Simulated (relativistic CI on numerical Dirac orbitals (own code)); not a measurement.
# La II (La⁺): levels and lines

What are the lowest levels and the strongest lines of La⁺? One CI run answers it; further runs change one setting each.

Method: Dirac-Coulomb-Breit CI, KLI orbitals optimised for each configuration, model QED (radiative potential, 1s self-energy scaled to tabulated hydrogen-like ionisation energies), valence Slater integrals scaled by 0.85, P86 correlation energy added to each configuration. Code: relativistic CI on numerical Dirac orbitals (own code) version 3.

## (1) What is computed

* ion: La⁺ (La II)
* nuclear charge: 57
* electrons: 56
* isotope: A = 139
* first configuration typed: [Xe] 5d2

Outer shells as boxes (Hund's rule):

first configuration typed
```
[Xe] core
5d [↑ ][↑ ][  ][  ][  ]
```

## (2) Base run

Settings of the run:

```ini
atom La  Z=57  charge=1  electrons=56
nucleus A=139  rms_radius_fm=4.8550
hamiltonian dirac-coulomb  breit=on  qed=on  c_scale=1
orbitals kli  potential=per-configuration
slater_scale 0.85
correlation p86
mixing on
configurations
  [Xe] 5d2
  [Xe] 5d 6s
  [Xe] 6s2
  [Xe] 4f 6s
  [Xe] 4f 5d
  [Xe] 5d 6p
  [Xe] 6s 6p
  [Xe] 4f2
  [Xe] 5d 5f
  [Xe] 4f 6p
  [Xe] 5d 7s
  [Xe] 5d 5g
  [Xe] 5d 6d
  [Xe] 5d 7p
  [Xe] 4f 5f
  [Xe] 6p2
end
```

Launch:

```sh
$ python run_levels.py task.json out
```

The settings of every run stand in task.json; they run in order.

## (4) No correlation estimate

Settings: those of step 2 with these lines changed.

```diff
@@ -5,3 +5,3 @@
 slater_scale 0.85
-correlation p86
+correlation none
 mixing on
```

## (5) Slater integrals scaled by 0.75

Settings: those of step 4 with these lines changed.

```diff
@@ -4,4 +4,4 @@
 orbitals kli  potential=per-configuration
-slater_scale 0.85
-correlation none
+slater_scale 0.75
+correlation p86
 mixing on
```

## (6) Without configuration mixing

Settings: those of step 5 with these lines changed.

```diff
@@ -4,5 +4,5 @@
 orbitals kli  potential=per-configuration
-slater_scale 0.75
+slater_scale 0.85
 correlation p86
-mixing on
+mixing off
 configurations
```

## (7) One common potential

Settings: those of step 6 with these lines changed.

```diff
@@ -3,6 +3,6 @@
 hamiltonian dirac-coulomb  breit=on  qed=on  c_scale=1
-orbitals kli  potential=per-configuration
+orbitals kli  potential=mean
 slater_scale 0.85
 correlation p86
-mixing off
+mixing on
 configurations
```

(Steps that only read results are left out.)

Before running it: what results should come out? Wanted: lowest level; first excitation; lowest level of the other parity; fastest E1 line; ionisation energy; mean error of paired levels.

The runs gave:

| run | time | mean size of shift, levels followed (cm⁻¹) | lowest level | ionisation energy (eV) | mean error to measured (cm⁻¹) |
| --- | --- | --- | --- | --- | --- |
| main run | 2.8 s | 0 | 5d2 3F2 | 11.203 | 2112 |
| no correlation estimate | 2.7 s | 910 | 5d2 3F2 | 10.270 | - |
| Slater integrals scaled by 0.75 | 2.7 s | 341 | 5d2 3F2 | 11.150 | 2020 |
| without configuration mixing | 2.8 s | 1030 | 5d2 3F2 | - | - |
| one common potential | 0.87 s | 329 | 5d2 3F2 | - | - |

The measured ionisation energy (NIST) is 11.185 eV.

| quantity | value |
| --- | --- |
| lowest level | 5d2 3F2 |
| first excitation | 5d2 3F3, 687.0 cm⁻¹ |
| lowest level of the other parity | 4f 6s 3F°2, 19156.2 cm⁻¹ |
| levels in the model | 184 |
| fastest E1 line (by rate) to the lowest level among the lowest 183 of 184 levels | 161.1 nm, from 5d 5f 3G°3 |
| ionisation energy | 11.203 eV |
| ionisation energy, measured (NIST) | 11.185 eV |
| mean error of paired levels | 2112 cm⁻¹ over 18 |

In words: 5d2 3F2 comes out lowest; its LS label holds 91 % and its jj label 84 %; over the low levels the means are 87 and 70 %, so LS coupling describes them better. The ionisation energy from the two ground configurations alone is 0.16 % above the measured value. The largest mover is «without configuration mixing» (1030 cm⁻¹ on average). The run «Slater integrals scaled by 0.75» comes nearer the measured levels than the main run (2020 against 2112 cm⁻¹). The scale of 0.85 was itself chosen against such measured levels. Near neutrality, missing correlation can shift configurations against each other by thousands of cm⁻¹. Lifetimes count radiative decay inside the model alone.

**Sources of the measured values.**

NIST reports: ionisation energy of La⁺ 11.185 eV.

Time and hardware: 5 timed runs behind this took 0.87 to 2.8 s of wall time each (median 2.7 s), on one thread (processor not recorded).
